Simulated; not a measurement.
# NiSb (Breithauptite): further runs on the relaxed cell, part 4 of 4

The task, for NiSb (Breithauptite): relax it again with other functionals.

DFT PBE, scalar-relativistic, plane waves, PAW. Earlier steps stand in the parts before. Steps at another level of theory say so in their titles or inputs.

## (5) The cell under r2SCAN

input.yaml

```yaml
crystal:
  lattice:
    - [3.9756619058, 0.0, 0.0]
    - [-1.9878309529, 3.4430242072, 0.0]
    - [0.0, 0.0, 5.1568483242]
  atoms:
    - { symbol: Ni, position: [0.0, 0.0, 0.0] }
    - { symbol: Ni, position: [0.0, 0.0, 0.5] }
    - { symbol: Sb, position: [0.3333333333, 0.6666666667, 0.25] }
    - { symbol: Sb, position: [0.6666666667, 0.3333333333, 0.75] }
basis:
  ecutwfc: 500
kpoints:
  mp_grid: { grid: [12, 12, 8] }
hamiltonian:
  xc: r2scan
scf:
  occupations: { method: gaussian, width: 0.1 }
output:
  forces: true
  stress: true
  eigenvalues: true
relax:
  adjacent_minimum: "off"
  f_tol: 0.005
  max_steps: 50
  cell: { stress_tol: 0.05 }
```

Run with:

```bash
> dft run input.yaml --threads 1 --pin off --max-ram 2560MiB --backend cpu --events-out ev --progress --plain --runs-dir out
```

Output:

```text
Warning: RAYON_NUM_THREADS=1 ignored (pool sized by the plan → 1); use --threads N
Engine: dft, aarch64-unknown-linux-gnu
Pseudopotentials: kind: paw
Pseudopotential: Ni, paw, valence charge 18, recommended cutoff 500 eV (meta_gga), Ni.paw
Pseudopotential: Sb, paw, valence charge 15, recommended cutoff 500 eV (meta_gga), Sb.paw
Functional definition: r2SCAN
  parameter k0 = 0.174
  parameter k1 = 0.065
  parameter a1 = 4.9479
  exchange = r2scan_x(k0 = k0, k1 = k1, a1 = a1)
  correlation = r2scan_c
Crystal: 4 atoms, lattice volume = 70.588 Å³
Basis set: ecut = 500 eV, 1801 PW (Γ), exchange–correlation on 120×120×160 points (64 copies of the dense FFT grid, shifted against one another)
Bands: 40, of which v1, the nominal top of the filled ones, is band 33 counted from 1 (32 counted from 0)
Symmetry: 24 space group operations
Space group: P63/mmc (ITA 194), of the structure as read, at distance tolerance 4.1e-5 Å
k-points: 95 of 1152
Non-local potential: Ni, projectors of the file, l = 0: 3, l = 1: 2, l = 2: 3, l = 3: 1
Non-local potential: Sb, projectors of the file, l = 0: 2, l = 1: 2, l = 2: 2, l = 3: 2
PAW form: soft (Blöchl's): semilocal exchange-correlation on the pseudo side does not see the compensation charge
PAW frozen core: Ni, regenerated for the run's functional (the file was generated under x = pbe(κ = 0.804, μ = 0.2195149727645171), c = pbe(β = 0.06672455060314922))
PAW frozen core: Sb, regenerated for the run's functional (the file was generated under x = pbe(κ = 0.804, μ = 0.2195149727645171), c = pbe(β = 0.06672455060314922))
PAW one-centre angular grid: Ni, 590 points (default); XC on 160 Gauss nodes
PAW one-centre angular grid: Sb, 590 points (default); XC on 160 Gauss nodes
Initial density: superposition of atomic densities (neutral atoms: chi_scale 0, normalization atom), corrected by the library's trained network
Initial wavefunctions: pseudopotential atomic-orbital guess
Functional: x = r2scan, c = r2scan; τ floored in thin density (d = 2e-4 eV/Å³)
SCF iter   1: F=—  HF=-24689.726689 eV  |F-HF|=—  |Δ(HF+E_count)|=         —  Δρ=2.91e-2  dr2=4.75e-1  dr2_τ=9.84e-2  ethr=1.77e-3  ⟨swp⟩=6.5  Hψ=15077  notcnv=0  defer=2
preconditioner: auto → Kerker (q_TF=auto, 2.698 Å⁻¹)  [metal: Δε(μ)=0.042 eV  Ē_g=18.700 eV  σ=0.100 eV  W_gap=0.23  n_scr=22 (ndim 8)  ℏωp=31.3 eV  f_vac=0.008  D(μ)=1.28/eV (n_scr^D=2)]
SCF iter   2: F=—  HF=-24689.878548 eV  |F-HF|=—  |Δ(HF+E_count)|=   1.52e-1  Δρ=2.79e-2  dr2=3.14e-1  dr2_τ=2.62e-3  ethr=7.20e-4  ⟨swp⟩=2.5  Hψ=6265  notcnv=0  defer=195
SCF iter   3: F=—  HF=-24689.835307 eV  |F-HF|=—  |Δ(HF+E_count)|=   4.32e-2  Δρ=8.38e-3  dr2=3.94e-2  dr2_τ=1.75e-4  ethr=4.75e-4  ⟨swp⟩=2.1  Hψ=5122  notcnv=0  defer=195
SCF iter   4: F=—  HF=-24689.831369 eV  |F-HF|=—  |Δ(HF+E_count)|=   3.94e-3  Δρ=3.19e-3  dr2=3.21e-3  dr2_τ=5.24e-5  ethr=5.96e-5  ⟨swp⟩=1.1  Hψ=4548  notcnv=0  defer=194
SCF iter   5: F=—  HF=-24689.831547 eV  |F-HF|=—  |Δ(HF+E_count)|=   1.78e-4  Δρ=9.12e-4  dr2=3.32e-4  dr2_τ=1.09e-5  ethr=4.86e-6  ⟨swp⟩=2.0  Hψ=4804  notcnv=0  defer=194
SCF iter   6: F=—  HF=-24689.831670 eV  |F-HF|=—  |Δ(HF+E_count)|=   1.22e-4  Δρ=7.71e-4  dr2=2.83e-4  dr2_τ=9.90e-7  ethr=5.04e-7  ⟨swp⟩=2.0  Hψ=4928  notcnv=0  defer=194
SCF iter   7: F=—  HF=-24689.831674 eV  |F-HF|=—  |Δ(HF+E_count)|=   4.95e-6  Δρ=5.91e-4  dr2=1.56e-4  dr2_τ=7.37e-7  ethr=4.29e-7  ⟨swp⟩=1.0  Hψ=3606  notcnv=0  defer=194
SCF iter   8: F=—  HF=-24689.831665 eV  |F-HF|=—  |Δ(HF+E_count)|=   9.88e-6  Δρ=1.63e-4  dr2=1.01e-5  dr2_τ=3.63e-8  ethr=2.36e-7  ⟨swp⟩=1.0  Hψ=3607  notcnv=0  defer=194
SCF iter   9: F=—  HF=-24689.831661 eV  |F-HF|=—  |Δ(HF+E_count)|=   3.15e-6  Δρ=6.14e-5  dr2=1.36e-6  dr2_τ=3.87e-9  ethr=1.54e-8  ⟨swp⟩=2.0  Hψ=4161  notcnv=0  defer=194
SCF iter  10: F=-24689.831661 eV  HF=-24689.831661 eV  |F-HF|=3.75e-9  |Δ(HF+E_count)|=   1.38e-7  Δρ=3.91e-6  dr2=8.20e-9  dr2_τ=3.18e-10  ethr=1.52e-10  ⟨swp⟩=9.0  Hψ=21413  notcnv=0
SCF 1 converged in 10 iterations: F = -24689.831661 eV  dr2 = 8.20e-9
relax step   1: F+E_penalty+E_count = -24689.83166130 eV  Δ(F+E_penalty+E_count) = +0.000e0 eV  max|allowed force component| = 1.850e-17 eV/Å  Δτ_max = 0.0000 Å  P = -3.473 GPa  Ω = 70.588 Å³  (10 SCF iters, dr2 threshold 1.00e-7 eV, accepted)
Crystal: 4 atoms, lattice volume = 67.894 Å³
Basis set: ecut = 500 eV, 1729 PW (Γ), exchange–correlation on 120×120×160 points (64 copies of the dense FFT grid, shifted against one another)
Initial density: handed on by an earlier stage of this run
Initial wavefunctions: those handed on with the density
iter 1 solved again at ethr=4.62e-5 eV; its pass at ethr=3.10e-3 eV (dr2=3.05e-2 eV) is discarded
SCF iter   1: F=—  HF=-24689.790346 eV  |F-HF|=—  |Δ(HF+E_count)|=         —  Δρ=5.37e-3  dr2=3.07e-2  dr2_τ=4.08e-2  ethr=4.62e-5  ⟨swp⟩=1.3  Hψ=17575  notcnv=0
preconditioner: auto → Kerker (q_TF=auto, 2.715 Å⁻¹)  [metal: Δε(μ)=0.040 eV  Ē_g=18.888 eV  σ=0.100 eV  W_gap=0.22  n_scr=22 (ndim 8)  ℏωp=31.9 eV  f_vac=0.004  D(μ)=1.32/eV (n_scr^D=8)]
SCF iter   2: F=—  HF=-24689.854802 eV  |F-HF|=—  |Δ(HF+E_count)|=   6.45e-2  Δρ=5.08e-3  dr2=8.20e-3  dr2_τ=1.16e-4  ethr=4.62e-5  ⟨swp⟩=2.0  Hψ=5890  notcnv=0
SCF iter   3: F=—  HF=-24689.854242 eV  |F-HF|=—  |Δ(HF+E_count)|=   5.60e-4  Δρ=2.24e-3  dr2=5.76e-3  dr2_τ=2.52e-5  ethr=1.24e-5  ⟨swp⟩=2.0  Hψ=5292  notcnv=0
SCF iter   4: F=—  HF=-24689.853751 eV  |F-HF|=—  |Δ(HF+E_count)|=   4.91e-4  Δρ=1.22e-3  dr2=8.92e-4  dr2_τ=3.85e-6  ethr=8.73e-6  ⟨swp⟩=1.2  Hψ=3826  notcnv=0
SCF iter   5: F=—  HF=-24689.853758 eV  |F-HF|=—  |Δ(HF+E_count)|=   6.59e-6  Δρ=8.13e-4  dr2=2.63e-4  dr2_τ=2.17e-6  ethr=1.35e-6  ⟨swp⟩=1.7  Hψ=4766  notcnv=0
SCF iter   6: F=—  HF=-24689.853726 eV  |F-HF|=—  |Δ(HF+E_count)|=   3.18e-5  Δρ=1.82e-4  dr2=2.61e-5  dr2_τ=8.21e-8  ethr=3.98e-7  ⟨swp⟩=2.0  Hψ=4878  notcnv=0
SCF iter   7: F=—  HF=-24689.853726 eV  |F-HF|=—  |Δ(HF+E_count)|=   1.83e-7  Δρ=4.45e-5  dr2=1.40e-6  dr2_τ=1.79e-8  ethr=3.95e-8  ⟨swp⟩=1.1  Hψ=3869  notcnv=0
SCF iter   8: F=-24689.853726 eV  HF=-24689.853726 eV  |F-HF|=2.69e-8  |Δ(HF+E_count)|=   3.67e-8  Δρ=9.34e-6  dr2=8.31e-8  dr2_τ=1.74e-9  ethr=6.06e-10  ⟨swp⟩=5.7  Hψ=16423  notcnv=0
SCF 2 converged in 8 iterations: F = -24689.853726 eV  dr2 = 8.31e-8
relax step   2: F+E_penalty+E_count = -24689.85372588 eV  Δ(F+E_penalty+E_count) = -2.206e-2 eV  max|allowed force component| = 2.544e-17 eV/Å  Δτ_max = 0.0000 Å  P = +1.207 GPa  Ω = 67.894 Å³  energy of the carried Pulay correction = +1.349e-3 eV  (8 SCF iters, dr2 threshold 4.00e-7 eV, accepted)
Crystal: 4 atoms, lattice volume = 68.571 Å³
iter 1 solved again at ethr=2.78e-6 eV; its pass at ethr=3.10e-3 eV (dr2=1.83e-3 eV) is discarded
SCF iter   1: F=—  HF=-24689.851308 eV  |F-HF|=—  |Δ(HF+E_count)|=         —  Δρ=1.31e-3  dr2=1.84e-3  dr2_τ=2.89e-3  ethr=2.78e-6  ⟨swp⟩=1.1  Hψ=17110  notcnv=0
preconditioner: auto → Kerker (q_TF=auto, 2.711 Å⁻¹)  [metal: Δε(μ)=0.025 eV  Ē_g=18.833 eV  σ=0.100 eV  W_gap=0.14  n_scr=22 (ndim 8)  ℏωp=31.7 eV  f_vac=0.008  D(μ)=1.44/eV (n_scr^D=8)]
SCF iter   2: F=—  HF=-24689.856077 eV  |F-HF|=—  |Δ(HF+E_count)|=   4.77e-3  Δρ=1.05e-3  dr2=3.62e-4  dr2_τ=6.13e-6  ethr=2.78e-6  ⟨swp⟩=2.0  Hψ=5218  notcnv=0
SCF iter   3: F=—  HF=-24689.856063 eV  |F-HF|=—  |Δ(HF+E_count)|=   1.32e-5  Δρ=6.22e-4  dr2=3.96e-4  dr2_τ=1.58e-6  ethr=5.49e-7  ⟨swp⟩=2.0  Hψ=6716  notcnv=0
SCF iter   4: F=—  HF=-24689.856031 eV  |F-HF|=—  |Δ(HF+E_count)|=   3.26e-5  Δρ=4.56e-4  dr2=7.73e-5  dr2_τ=3.24e-7  ethr=5.49e-7  ⟨swp⟩=2.0  Hψ=4261  notcnv=0
SCF iter   5: F=—  HF=-24689.856034 eV  |F-HF|=—  |Δ(HF+E_count)|=   3.52e-6  Δρ=3.14e-4  dr2=4.01e-5  dr2_τ=2.56e-7  ethr=1.17e-7  ⟨swp⟩=1.0  Hψ=3800  notcnv=0
SCF iter   6: F=—  HF=-24689.856031 eV  |F-HF|=—  |Δ(HF+E_count)|=   3.66e-6  Δρ=6.33e-5  dr2=2.35e-6  dr2_τ=8.21e-9  ethr=6.08e-8  ⟨swp⟩=2.0  Hψ=4761  notcnv=0
SCF iter   7: F=—  HF=-24689.856031 eV  |F-HF|=—  |Δ(HF+E_count)|=   9.74e-8  Δρ=5.09e-5  dr2=1.11e-6  dr2_τ=2.83e-9  ethr=3.56e-9  ⟨swp⟩=1.0  Hψ=3803  notcnv=0
SCF iter   8: F=-24689.856031 eV  HF=-24689.856031 eV  |F-HF|=9.50e-8  |Δ(HF+E_count)|=   8.09e-8  Δρ=1.88e-5  dr2=1.35e-7  dr2_τ=4.70e-10  ethr=6.06e-10  ⟨swp⟩=3.0  Hψ=14205  notcnv=0
SCF 3 converged in 8 iterations: F = -24689.856031 eV  dr2 = 1.35e-7
relax step   3: F+E_penalty+E_count = -24689.85603061 eV  Δ(F+E_penalty+E_count) = -2.305e-3 eV  max|allowed force component| = 7.286e-17 eV/Å  Δτ_max = 0.0000 Å  P = -0.078 GPa  Ω = 68.571 Å³  energy of the carried Pulay correction = +1.002e-3 eV  (8 SCF iters, dr2 threshold 4.00e-7 eV, accepted)
Crystal: 4 atoms, lattice volume = 68.529 Å³
iter 1 solved again at ethr=8.07e-9 eV; its pass at ethr=3.10e-3 eV (dr2=5.33e-6 eV) is discarded
SCF iter   1: F=—  HF=-24689.856046 eV  |F-HF|=—  |Δ(HF+E_count)|=         —  Δρ=7.13e-5  dr2=6.92e-6  dr2_τ=1.02e-5  ethr=8.07e-9  ⟨swp⟩=2.0  Hψ=16524  notcnv=0
preconditioner: auto → Kerker (q_TF=auto, 2.711 Å⁻¹)  [metal: Δε(μ)=0.029 eV  Ē_g=18.835 eV  σ=0.100 eV  W_gap=0.16  n_scr=22 (ndim 8)  ℏωp=31.7 eV  f_vac=0.007  D(μ)=1.42/eV (n_scr^D=8)]
SCF iter   2: F=—  HF=-24689.856062 eV  |F-HF|=—  |Δ(HF+E_count)|=   1.63e-5  Δρ=5.48e-5  dr2=1.29e-6  dr2_τ=2.16e-8  ethr=8.07e-9  ⟨swp⟩=2.0  Hψ=5217  notcnv=0
SCF iter   3: F=—  HF=-24689.856062 eV  |F-HF|=—  |Δ(HF+E_count)|=   3.18e-8  Δρ=4.48e-5  dr2=1.94e-6  dr2_τ=8.94e-9  ethr=1.95e-9  ⟨swp⟩=2.0  Hψ=6728  notcnv=0
SCF iter   4: F=—  HF=-24689.856062 eV  |F-HF|=—  |Δ(HF+E_count)|=   1.79e-7  Δρ=3.81e-5  dr2=5.61e-7  dr2_τ=1.64e-9  ethr=1.95e-9  ⟨swp⟩=2.0  Hψ=4701  notcnv=0
SCF iter   5: F=—  HF=-24689.856062 eV  |F-HF|=—  |Δ(HF+E_count)|=   1.75e-8  Δρ=1.74e-5  dr2=1.41e-7  dr2_τ=8.66e-10  ethr=8.51e-10  ⟨swp⟩=1.0  Hψ=3800  notcnv=0
SCF iter   6: F=-24689.856062 eV  HF=-24689.856062 eV  |F-HF|=1.02e-8  |Δ(HF+E_count)|=   1.41e-8  Δρ=6.58e-6  dr2=1.76e-8  dr2_τ=5.54e-11  ethr=2.89e-11  ⟨swp⟩=3.1  Hψ=15024  notcnv=0
SCF 4 converged in 6 iterations: F = -24689.856062 eV  dr2 = 1.76e-8
relax step   4: F+E_penalty+E_count = -24689.85606210 eV  Δ(F+E_penalty+E_count) = -3.148e-5 eV  max|allowed force component| = 4.973e-17 eV/Å  Δτ_max = 0.0000 Å  P = -0.000 GPa  Ω = 68.529 Å³  energy of the carried Pulay correction = +1.023e-3 eV  (6 SCF iters, dr2 threshold 1.91e-8 eV, accepted)
Initial wavefunctions: pseudopotential atomic-orbital guess (no wavefunctions were taken with the density)
iter 1 solved again at ethr=8.63e-8 eV; its pass at ethr=3.10e-3 eV (dr2=5.70e-5 eV) is discarded
SCF iter   1: F=—  HF=-24689.855134 eV  |F-HF|=—  |Δ(HF+E_count)|=         —  Δρ=6.23e-5  dr2=6.21e-7  dr2_τ=1.01e-6  ethr=8.63e-8  ⟨swp⟩=3.3  Hψ=25953  notcnv=0
preconditioner: auto → Kerker (q_TF=auto, 2.711 Å⁻¹)  [metal: Δε(μ)=0.029 eV  Ē_g=18.835 eV  σ=0.100 eV  W_gap=0.16  n_scr=22 (ndim 8)  ℏωp=31.7 eV  f_vac=0.007  D(μ)=1.43/eV (n_scr^D=8)]
SCF iter   2: F=—  HF=-24689.855132 eV  |F-HF|=—  |Δ(HF+E_count)|=   1.97e-6  Δρ=1.48e-4  dr2=9.73e-6  dr2_τ=1.25e-7  ethr=9.42e-10  ⟨swp⟩=2.0  Hψ=6954  notcnv=0
SCF iter   3: F=—  HF=-24689.855132 eV  |F-HF|=—  |Δ(HF+E_count)|=   1.83e-7  Δρ=6.67e-5  dr2=1.63e-6  dr2_τ=7.13e-8  ethr=9.42e-10  ⟨swp⟩=2.2  Hψ=6974  notcnv=0
SCF iter   4: F=—  HF=-24689.855131 eV  |F-HF|=—  |Δ(HF+E_count)|=   5.36e-7  Δρ=1.22e-5  dr2=3.45e-8  dr2_τ=9.03e-10  ethr=9.42e-10  ⟨swp⟩=2.0  Hψ=6929  notcnv=0
SCF iter   5: F=—  HF=-24689.855131 eV  |F-HF|=—  |Δ(HF+E_count)|=   8.02e-8  Δρ=5.58e-6  dr2=1.47e-8  dr2_τ=3.67e-10  ethr=5.23e-11  ⟨swp⟩=2.0  Hψ=6939  notcnv=0
SCF iter   6: F=—  HF=-24689.855131 eV  |F-HF|=—  |Δ(HF+E_count)|=  3.46e-10  Δρ=5.65e-7  dr2=1.76e-10  dr2_τ=1.51e-11  ethr=2.22e-11  ⟨swp⟩=2.0  Hψ=4090  notcnv=0
SCF iter   7: F=-24689.855131 eV  HF=-24689.855131 eV  |F-HF|=7.28e-12  |Δ(HF+E_count)|=  1.02e-10  Δρ=1.01e-7  dr2=6.58e-12  dr2_τ=2.64e-13  ethr=1.00e-12  ⟨swp⟩=5.0  Hψ=16384  notcnv=0
SCF 5 converged in 7 iterations: F = -24689.855131 eV  dr2 = 6.58e-12
relax step   5: F+E_penalty+E_count = -24689.85513131 eV  Δ(F+E_penalty+E_count) = +9.308e-4 eV  max|allowed force component| = 4.048e-17 eV/Å  Δτ_max = 0.0000 Å  P = -0.014 GPa  Ω = 68.529 Å³  stress off target by 1.60e-2 GPa  SCF on the basis re-selected at this cell (its energy is not comparable with the rows above)  (7 SCF iters)
basis re-selected at this cell: Δ(F+E_penalty+E_count) = +9.308e-4 eV, ΔP = -0.014 GPa vs the last step (what re-selecting the basis moved, of the pressure what is left beyond the Pulay correction that the steps carried, after the strain that the cell walked since its last selection, with what the two solves' SCF thresholds leave and, on support functions, any second-order correction that the steps lacked; it is no measure of the basis error at this ecutwfc). This SCF's stress stands 1.60e-2 GPa from its target on what of the cell is left free (relax.cell.stress_tol is 5.00e-2 GPa) and its largest allowed force component is 4.05e-17 eV/Å (relax.f_tol is 5.00e-3 eV/Å): within both
SCF converged after 7 iterations
Free energy (F): -24689.855131 eV
Harris-Foulkes:  -24689.855131 eV  (|F-HF|=7.28e-12)
Internal energy: -24689.848000 eV  (E = F + TS)
E sigma→0 (E₀):  -24689.851566 eV
Entropy (-TS):   -0.007132 eV (-1.783 meV/atom)
Fermi energy:    15.210939 eV
--- Per-component energies (eV) ---
  E_band       = -933.354094
  E_kinetic    = 985.963024
  E_local      = -11101.481510  (includes V_loc(G=0)·N_el)
  E_nonlocal   = 2020.151007
  E_hartree    = 4866.480508
  E_xc         = -413.355627
  E_vxc        = -441.230739  (∫ρ·V_xc dr)
  E_paw        = -12506.643692  (= ΣΔE_a)
  E_vpaw       = -2160.923982  (= ΣTr[D̂ρ^β])
  E_aug_tail   = 0.000464  (compensation charges beyond the density's cutoff)
  E_vtau       = 31.206888  (kinetic-family band-sum trace: ∫τ·v_τ [+ j·A + Jᵃ·Aᵃ] dr)
  E_ewald      = -8541.374111
  E_core_change = 0.411937  (= ΣΔE_core)
  E_smearing   = -0.007132  (= −TS)
  E_closure    = 0.000000  (closes the sum)
  Σ components = -24689.855131   (vs F -24689.855131, Δ=0.00e0)
--- Forces (eV/Å), atoms counted from 1 ---
  atom   1  Ni    -0.00000000     0.00000000     0.00000000
  atom   2  Ni    -0.00000000     0.00000000     0.00000000
  atom   3  Sb    -0.00000000     0.00000000     0.00000000
  atom   4  Sb     0.00000000    -0.00000000    -0.00000000
  max |Σ_I F_I| component: 9.25e-18 eV/Å
--- Stress (GPa, compression-positive) ---
       -0.013153      -0.000000      -0.000000
       -0.000000      -0.013153       0.000000
       -0.000000       0.000000      -0.016009
  P = ⅓ Tr σ = -0.0141 GPa (-0.141 kbar)
--- Band table (eV; the first three rows and the last of 95) ---
  k-point 0: bands = ["-91.7741", "-91.7660", "-50.7415", "-50.7415", "-50.7328", "-50.7328", "-50.7103", "-50.6200", "-14.9420", "-14.9420", "-14.9183", "-14.9005", "-14.8783", "-14.8783", "-14.8781", "-14.8781", "-14.8753", "-14.8753", "1.6054", "6.4765", "8.5705", "11.0604", "11.0604", "11.8844", "12.4473", "12.4473", "12.9650", "12.9650", "13.7807", "13.7807", "15.1120", "15.7122", "15.7122", "17.7447", "17.7447", "18.7257", "19.4546", "20.9198", "22.0049", "22.0049"]
  k-point 1: bands = ["-91.7738", "-91.7663", "-50.7412", "-50.7412", "-50.7332", "-50.7332", "-50.7069", "-50.6234", "-14.9407", "-14.9407", "-14.9176", "-14.9011", "-14.8868", "-14.8868", "-14.8770", "-14.8770", "-14.8692", "-14.8692", "1.6994", "5.8616", "9.2791", "11.1166", "11.1166", "11.9383", "12.4823", "12.4823", "12.8782", "12.8782", "13.6534", "13.6534", "15.0390", "15.9148", "15.9148", "17.7382", "17.7382", "18.8795", "18.9869", "21.0347", "21.7850", "21.7850"]
  k-point 2: bands = ["-91.7729", "-91.7672", "-50.7402", "-50.7402", "-50.7341", "-50.7341", "-50.6971", "-50.6332", "-14.9367", "-14.9367", "-14.9154", "-14.9028", "-14.8982", "-14.8982", "-14.8738", "-14.8738", "-14.8650", "-14.8650", "1.9805", "4.8517", "10.5233", "11.2814", "11.2814", "12.0816", "12.5839", "12.5839", "12.6250", "12.6250", "13.4061", "13.4061", "14.8964", "16.3759", "16.3759", "17.7027", "17.7027", "17.9365", "19.3166", "21.1926", "21.3795", "21.3795"]
  k-point 94: bands = ["-91.7700", "-91.7700", "-50.7376", "-50.7376", "-50.7375", "-50.7375", "-50.6652", "-50.6652", "-14.9309", "-14.9309", "-14.9138", "-14.9138", "-14.8810", "-14.8810", "-14.8690", "-14.8690", "-14.8683", "-14.8683", "5.2522", "5.2522", "9.3233", "9.3233", "9.7771", "9.7771", "12.3379", "12.3379", "13.0082", "13.0082", "13.0196", "13.0196", "13.7571", "13.7571", "13.7776", "13.7776", "19.6540", "19.6540", "23.0215", "23.0215", "23.4806", "23.4806"]
--- Relaxed structure (4 steps of the walk, 4 accepted, 1 SCFs on fresh bases) ---
  F+E_penalty+E_count = -24689.85513131 eV   max|allowed force component| = 4.048e-17 eV/Å   (the final SCF, on the basis selected at the relaxed cell)
  cell:  # Å, volume = 68.5288 Å³
    - [3.9310134437692743, 1.2351339089748965e-34, 0.0]
    - [-1.9655067218846372, 3.4043575049223427, 0.0]
    - [0.0, 0.0, 5.120749886258175]
  atoms:
    - { symbol: Ni, position: [-1.5538172529011777e-34, -1.3977006404911081e-34, 4.979604655940084e-35] }
    - { symbol: Ni, position: [-7.444284483445045e-36, -1.024786243445018e-34, 0.5] }
    - { symbol: Sb, position: [0.33333333333333337, 0.6666666666666669, 0.25] }
    - { symbol: Sb, position: [0.6666666666666666, 0.3333333333333333, 0.75] }
```

Run time: 5.6 min. Hardware: 1 thread of Arm Neoverse N1, shared host; peak memory 0.69 GiB.

The steps of the relaxation:

| step | E - E(step 1) (eV/cell) | largest force component (eV/Å) | pressure (GPa) | volume (Å³) |
| --- | --- | --- | --- | --- |
| 1 | 0.0000 | 0.0000 | -3.47 | 70.59 |
| 2 | -0.0221 | 0.0000 | 1.21 | 67.89 |
| 3 | -0.0244 | 0.0000 | -0.08 | 68.57 |
| 4 | -0.0244 | 0.0000 | 0.00 | 68.53 |
| 5 | -0.0235 | 0.0000 | -0.01 | 68.53 |

Step 1 is the start. Step 5 repeats the geometry before it on a plane-wave basis chosen anew for that cell, so its energy need not be comparable with the rows above.

|  | before | after | change |
| --- | --- | --- | --- |
| a (Å) | 3.976 | 3.931 | -1.1 % |
| b (Å) | 3.976 | 3.931 | -1.1 % |
| c (Å) | 5.157 | 5.121 | -0.7 % |
| volume (Å³/atom) | 17.65 | 17.13 | -2.9 % |
| shortest distance (Å) | 2.578 | 2.560 | -0.7 % |
| space group (0.01 Å) | P6_3/mmc | P6_3/mmc | same |

The run keeps the 24 symmetry operations of the start, so it could not have lowered the symmetry.

## (6) Relaxed cells side by side

Lengths are those of the vectors of the cell that was run.

| functional | a (Å) | b (Å) | c (Å) | volume (Å³/atom) | against the listed cell | gap on the mesh (eV) |
| --- | --- | --- | --- | --- | --- | --- |
| PBE | 3.976 | 3.976 | 5.157 | 17.65 | +3.2 % | 0.00 |
| PBEsol | 3.916 | 3.916 | 5.070 | 16.83 | -1.6 % | 0.00 |
| PBE+D3(BJ) | 3.920 | 3.920 | 5.102 | 16.97 | -0.8 % | 0.00 |
| LDA | 3.879 | 3.879 | 5.029 | 16.38 | -4.2 % | 0.00 |
| r2SCAN | 3.931 | 3.931 | 5.121 | 17.13 | +0.2 % | 0.00 |

## (7) Reading

What follows sums up all 4 parts.

The volumes rise in the order LDA, PBEsol, PBE+D3(BJ), r2SCAN, PBE, over 7.7 %. r2SCAN comes nearest to the reported cell (+0.2 %). Spin-orbit coupling is left out for Sb. Spin polarisation is off in the runs that give these values; a magnetic solution could lie lower.
